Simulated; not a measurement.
# EuS3 (I4/mmm): equation of state, part 2 of 2

### 4 Single point, PBE, collinear spin, ferromagnetic start, 19.04 Å³/atom (volume scaled by 0.98)

Input file input.yaml:

```yaml
crystal:
  lattice:
    - [-1.9450881141, 1.9450881141, 5.0320347339]
    - [1.9450881141, -1.9450881141, 5.0320347339]
    - [1.9450881141, 1.9450881141, -5.0320347339]
  atoms:
    - { symbol: Eu, position: [0.0, 0.0, 0.0], spin: 7.0 }
    - { symbol: S, position: [0.5, 0.5, 0.0] }
    - { symbol: S, position: [0.25, 0.75, 0.5] }
    - { symbol: S, position: [0.75, 0.25, 0.5] }
hamiltonian:
  xc: pbe
  pseudopotentials: { kind: paw }
magnetization:
  spin_polarized: true
kpoints:
  mp_grid: { grid: [10, 10, 10] }
scf:
  occupations: { method: fermi_dirac, width: 0.05 }
output:
  forces: true
  stress: true
  eigenvalues: true
```

Launch:

```console
$ dft run input.yaml --threads 2 --pin off --max-ram 5120MiB --backend cpu --events-out ev --progress --plain --runs-dir out
```

Wall time 43 s (2 threads of Intel Xeon at 2.50GHz (Skylake/Cascade Lake), shared host); peak memory 0.64 GiB.

It converged, with:

| Item | Value |
| --- | --- |
| Free energy | -11475.4187 eV |
| Pressure | 2.2 GPa |
| Band gap on the k mesh | none (metal or under the smearing width) |
| Net moment | 6.09 μB per cell |
| Absolute moment | 6.95 μB per cell |
| Site moments | Eu +6.38; S -0.21, -0.09 μB |

Caveat: spin-orbit coupling is left out, which moves the levels of the heavy elements; a cell with one magnetic atom can't hold antiferromagnetic order, which such compounds often take; without U or exact exchange the f levels are misplaced, which can close gaps and shift moments and volumes.

### 5 Single point, PBE, collinear spin, ferromagnetic start, 19.43 Å³/atom

Changes to input.yaml since step 4:

```diff
@@ -2,5 +2,5 @@
   lattice:
-    - [-1.9450881141, 1.9450881141, 5.0320347339]
-    - [1.9450881141, -1.9450881141, 5.0320347339]
-    - [1.9450881141, 1.9450881141, -5.0320347339]
+    - [-1.958231, 1.958231, 5.066036]
+    - [1.958231, -1.958231, 5.066036]
+    - [1.958231, 1.958231, -5.066036]
   atoms:
@@ -23 +23,5 @@
   eigenvalues: true
+  write_density: true
+  write_potential: true
+  elf: true
+  volumetric_format: npy
```

Potentials or basis: built-in PAW.

Launch:

```console
$ dft run input.yaml --threads 2 --pin off --max-ram 5120MiB --backend cpu --events-out ev --progress --plain --runs-dir out
```

Output:

```text
Warning: RAYON_NUM_THREADS=2 ignored (pool sized by the plan → 2); use --threads N
Engine: dft, x86_64-unknown-linux-gnu
Pseudopotentials: kind: paw
Pseudopotential: Eu, paw, valence charge 17, recommended cutoff 420 eV (normal), Eu.paw
Pseudopotential: S, paw, valence charge 6, recommended cutoff 420 eV (normal), S.paw
Functional definition: PBE
  parameter kappa = 0.804
  parameter beta = 0.06672455060314922
  exchange = pbe_x(kappa = kappa, mu = beta*pi^2/3)
  correlation = pbe_c(beta = beta)
Crystal: 4 atoms, lattice volume = 77.706 Å³
Basis set: ecut = 420 eV, 1549 PW (Γ), exchange–correlation on 80×80×80 points (8 copies of the dense FFT grid, shifted against one another)
Bands: 26, of which v1, the nominal top of the filled ones, is band 18 counted from 1 (17 counted from 0)
Symmetry: 16 space group operations
Space group: I4/mmm (ITA 139), of the structure as read, at distance tolerance 4.3e-5 Å
Magnetic group: BNS 139.531 (UNI 1191), of the structure as read, at distance tolerance 4.3e-5 Å
k-points: 102 of 1000
Non-local potential: Eu, projectors of the file, l = 0: 3, l = 1: 2, l = 2: 2, l = 3: 3
Non-local potential: S, projectors of the file, l = 0: 2, l = 1: 2, l = 2: 2
PAW form: soft (Blöchl's): semilocal exchange-correlation on the pseudo side does not see the compensation charge
PAW one-centre angular grid: Eu, 590 points (default); XC on 64 Gauss nodes
[... 31 lines left out ...]
Internal energy: -11475.403411 eV  (E = F + TS)
E sigma→0 (E₀):  -11475.417987 eV
Entropy (-TS):   -0.029152 eV (-7.288 meV/atom)
Fermi energy:    10.035516 eV
--- Per-component energies (eV) ---
  E_band       = 43.381380
  E_kinetic    = 676.651777
  E_local      = -2212.615527  (includes V_loc(G=0)·N_el)
  E_nonlocal   = 540.713809
  E_hartree    = 865.528278
  E_xc         = -472.590365
  E_vxc        = -470.446137  (∫ρ·V_xc dr)
  E_paw        = -8177.918700  (= ΣΔE_a)
  E_vpaw       = -221.981610  (= ΣTr[D̂ρ^β])
  E_aug_tail   = 0.000005  (compensation charges beyond the density's cutoff)
  E_ewald      = -2695.172688
  E_smearing   = -0.029152  (= −TS)
  E_closure    = -0.000000  (closes the sum)
  Σ components = -11475.432563   (vs F -11475.432563, Δ=0.00e0)
--- Forces (eV/Å), atoms counted from 1 ---
  atom   1  Eu     0.00000000     0.00000000    -0.00000000
  atom   2  S      0.00000000    -0.00000000    -0.00000000
  atom   3  S      0.00000000     0.00000000     0.00000000
  atom   4  S     -0.00000000     0.00000000    -0.00000000
  max |Σ_I F_I| component: 5.45e-29 eV/Å
--- Stress (GPa, compression-positive) ---
        0.400960       0.000000      -0.000000
        0.000000       0.400960       0.000000
       -0.000000       0.000000       1.245967
  P = ⅓ Tr σ = 0.6826 GPa (6.826 kbar)
--- Band table (eV; the first three rows and the last of 204) ---
  k-point 0 ↑: bands = ["-30.9405", "-9.6338", "-9.5372", "-9.5372", "-4.5186", "-1.7008", "-0.1457", "5.1537", "5.8838", "5.8838", "8.0521", "8.0792", "8.0792", "9.4129", "9.5103", "9.5669", "9.5669", "9.5736", "10.1987", "10.1987", "10.6880", "11.7386", "11.7386", "13.1707", "13.4042", "14.0510"]
  k-point 1 ↑: bands = ["-30.9382", "-9.6276", "-9.5856", "-9.5611", "-4.3468", "-1.5899", "-0.4403", "5.0470", "5.8795", "6.4641", "7.4291", "7.5294", "8.6662", "9.4434", "9.5056", "9.5455", "9.5537", "9.5792", "9.8848", "10.3421", "10.6615", "10.7283", "11.8176", "13.2525", "13.8231", "14.8054"]
  k-point 2 ↑: bands = ["-30.9322", "-9.6859", "-9.6233", "-9.6117", "-3.8768", "-1.4109", "-1.0599", "4.7680", "5.9659", "6.6700", "6.9482", "7.9126", "8.5656", "8.9950", "9.4758", "9.4930", "9.5221", "9.5999", "9.6396", "9.6703", "10.6003", "10.6673", "12.0298", "13.8001", "14.2484", "14.3571"]
  k-point 101 ↓: bands = ["-28.0486", "-7.7161", "-7.4091", "-7.4091", "-3.8945", "-2.5329", "-0.3067", "5.9063", "5.9063", "6.3588", "8.3835", "8.7721", "8.7721", "9.0787", "11.4013", "11.4013", "11.4359", "13.6935", "13.7266", "13.7266", "14.1265", "14.1837", "14.2165", "14.2165", "14.2426", "14.3180"]
```

v_z.tsv:

```text
# z_ang	v_es[eV]	v_tot_up[eV]	v_tot_dn[eV]
# format = dft-planar-average/11
# xc	pbe
# density_cutoff_ev	1680
# datasets	Eu=:simpson_from_first_knot:soft	S=:simpson_from_first_knot:soft
# lattice	-1.958231000	1.958231000	5.066036000
# lattice	1.958231000	-1.958231000	5.066036000
# lattice	1.958231000	1.958231000	-5.066036000
# sites	4
# site	63	0.000000000	0.000000000	0.000000000
# site	16	0.000000000	0.000000000	5.066036000
# site	16	1.958231000	-0.000000000	2.533018000
# site	16	-0.000000000	1.958231000	2.533018000
0.000000	3.612389e0	-7.461327e0	-7.321192e0
0.144339	3.651067e0	-7.395165e0	-7.260133e0
0.288678	3.765675e0	-7.218982e0	-7.094841e0
0.433017	3.952323e0	-6.976982e0	-6.862416e0
0.577357	4.206066e0	-6.694886e0	-6.587265e0
0.721696	4.520094e0	-6.370807e0	-6.269898e0
[... 32 lines left out ...]
5.484887	3.765675e0	-7.218982e0	-7.094841e0
5.629226	3.651067e0	-7.395165e0	-7.260133e0
```

Wall time 47 s (2 threads of Intel Xeon at 2.50GHz (Skylake/Cascade Lake), shared host); peak memory 0.67 GiB.

Results:

| Quantity | Value |
| --- | --- |
| Free energy | -11475.4326 eV |
| Pressure | 0.7 GPa |
| Band gap on the k mesh | none (metal or under the smearing width) |
| Net moment | 6.10 μB per cell |
| Absolute moment | 6.96 μB per cell |
| Site moments | Eu +6.39; S -0.21, -0.09 μB |

Caveat: spin-orbit coupling is left out, which moves the levels of the heavy elements; a cell with one magnetic atom can't hold antiferromagnetic order, which such compounds often take; without U or exact exchange the f levels are misplaced, which can close gaps and shift moments and volumes.

### 6 Single point, PBE, collinear spin, ferromagnetic start, 19.82 Å³/atom (volume scaled by 1.02)

Changes to input.yaml since step 5:

```diff
@@ -2,5 +2,5 @@
   lattice:
-    - [-1.958231, 1.958231, 5.066036]
-    - [1.958231, -1.958231, 5.066036]
-    - [1.958231, 1.958231, -5.066036]
+    - [-1.9711997952, 1.9711997952, 5.099586885]
+    - [1.9711997952, -1.9711997952, 5.099586885]
+    - [1.9711997952, 1.9711997952, -5.099586885]
   atoms:
@@ -23,5 +23 @@
   eigenvalues: true
-  write_density: true
-  write_potential: true
-  elf: true
-  volumetric_format: npy
```

Potentials or basis: built-in PAW.

Launch:

```console
$ dft run input.yaml --threads 2 --pin off --max-ram 5120MiB --backend cpu --events-out ev --progress --plain --runs-dir out
```

Wall time 38 s (2 threads of Intel Xeon at 2.50GHz (Skylake/Cascade Lake), shared host); peak memory 0.64 GiB.

It converged, with:

- Free energy: -11475.4324 eV
- Pressure: -0.7 GPa
- Band gap on the k mesh: none (metal or under the smearing width)
- Net moment: 6.10 μB per cell
- Absolute moment: 6.98 μB per cell
- Site moments: Eu +6.40; S -0.22, -0.09 μB

Caveat: spin-orbit coupling is left out, which moves the levels of the heavy elements; a cell with one magnetic atom can't hold antiferromagnetic order, which such compounds often take; without U or exact exchange the f levels are misplaced, which can close gaps and shift moments and volumes.

### 7 Single point, PBE, collinear spin, ferromagnetic start, 20.20 Å³/atom (volume scaled by 1.04)

Changes to input.yaml since step 6:

```diff
@@ -2,5 +2,5 @@
   lattice:
-    - [-1.9711997952, 1.9711997952, 5.099586885]
-    - [1.9711997952, -1.9711997952, 5.099586885]
-    - [1.9711997952, 1.9711997952, -5.099586885]
+    - [-1.9840001525, 1.9840001525, 5.1327020135]
+    - [1.9840001525, -1.9840001525, 5.1327020135]
+    - [1.9840001525, 1.9840001525, -5.1327020135]
   atoms:
@@ -23 +23,5 @@
   eigenvalues: true
+  write_density: true
+  write_potential: true
+  elf: true
+  volumetric_format: npy
```

Launch:

```console
$ dft run input.yaml --threads 2 --pin off --max-ram 5120MiB --backend cpu --events-out ev --progress --plain --runs-dir out
```

It took 51 s on 2 threads of Intel Xeon at 2.50GHz (Skylake/Cascade Lake), shared host; peak memory 0.69 GiB.

The run converged. Its results:

```yaml
Free_energy: -11475.4198 eV
Pressure: -1.9 GPa
Band_gap_on_the_k_mesh: none (metal or under the smearing width)
Net_moment: 6.11 μB per cell
Absolute_moment: 7.00 μB per cell
Site_moments: Eu +6.42; S -0.22, -0.09 μB
```

Caveat: spin-orbit coupling is left out, which moves the levels of the heavy elements; a cell with one magnetic atom can't hold antiferromagnetic order, which such compounds often take; without U or exact exchange the f levels are misplaced, which can close gaps and shift moments and volumes.

### 8 Single point, PBE, collinear spin, ferromagnetic start, 20.59 Å³/atom (volume scaled by 1.06)

Changes to input.yaml since step 7:

```diff
@@ -2,5 +2,5 @@
   lattice:
-    - [-1.9840001525, 1.9840001525, 5.1327020135]
-    - [1.9840001525, -1.9840001525, 5.1327020135]
-    - [1.9840001525, 1.9840001525, -5.1327020135]
+    - [-1.9966374369, 1.9966374369, 5.1653952645]
+    - [1.9966374369, -1.9966374369, 5.1653952645]
+    - [1.9966374369, 1.9966374369, -5.1653952645]
   atoms:
@@ -23,5 +23 @@
   eigenvalues: true
-  write_density: true
-  write_potential: true
-  elf: true
-  volumetric_format: npy
```

Launch:

```console
$ dft run input.yaml --threads 2 --pin off --max-ram 5120MiB --backend cpu --events-out ev --progress --plain --runs-dir out
```

It took 40 s on 2 threads of Intel Xeon at 2.50GHz (Skylake/Cascade Lake), shared host; peak memory 0.65 GiB.

Results (log left out):

```
Free energy            : -11475.3958 eV
Pressure               : -3.0 GPa
Band gap on the k mesh : none (metal or under the smearing width)
Net moment             : 6.11 μB per cell
Absolute moment        : 7.01 μB per cell
Site moments           : Eu +6.43; S -0.22, -0.09 μB
```

Caveat: spin-orbit coupling is left out, which moves the levels of the heavy elements; a cell with one magnetic atom can't hold antiferromagnetic order, which such compounds often take; without U or exact exchange the f levels are misplaced, which can close gaps and shift moments and volumes.

### 9 Equation of state, PBE, collinear spin, ferromagnetic start

Potentials or basis: built-in PAW.

This step only gathers the single runs of the series.

Results:

| Property | Result |
| --- | --- |
| Equilibrium volume | 19.62 Å³/atom |
| Bulk modulus at fixed shape and positions | 69 GPa |
| Pressure derivative of the bulk modulus | 4.4 |

Energy against volume, from the lowest point:
```
volume (Å³/atom)  energy (meV/atom)
          18.261              22.49
          18.650              10.82
          19.038               3.47
          19.427               0.00
          19.815               0.03
          20.204               3.20
          20.592               9.19
```

Caveat: the cell was scaled at fixed shape and fractional positions, which overstates the stiffness of a crystal with free parameters, most of all of layers and chains; spin-orbit coupling is left out, which moves the levels of the heavy elements; without U or exact exchange the f levels are misplaced, which can close gaps and shift moments and volumes.
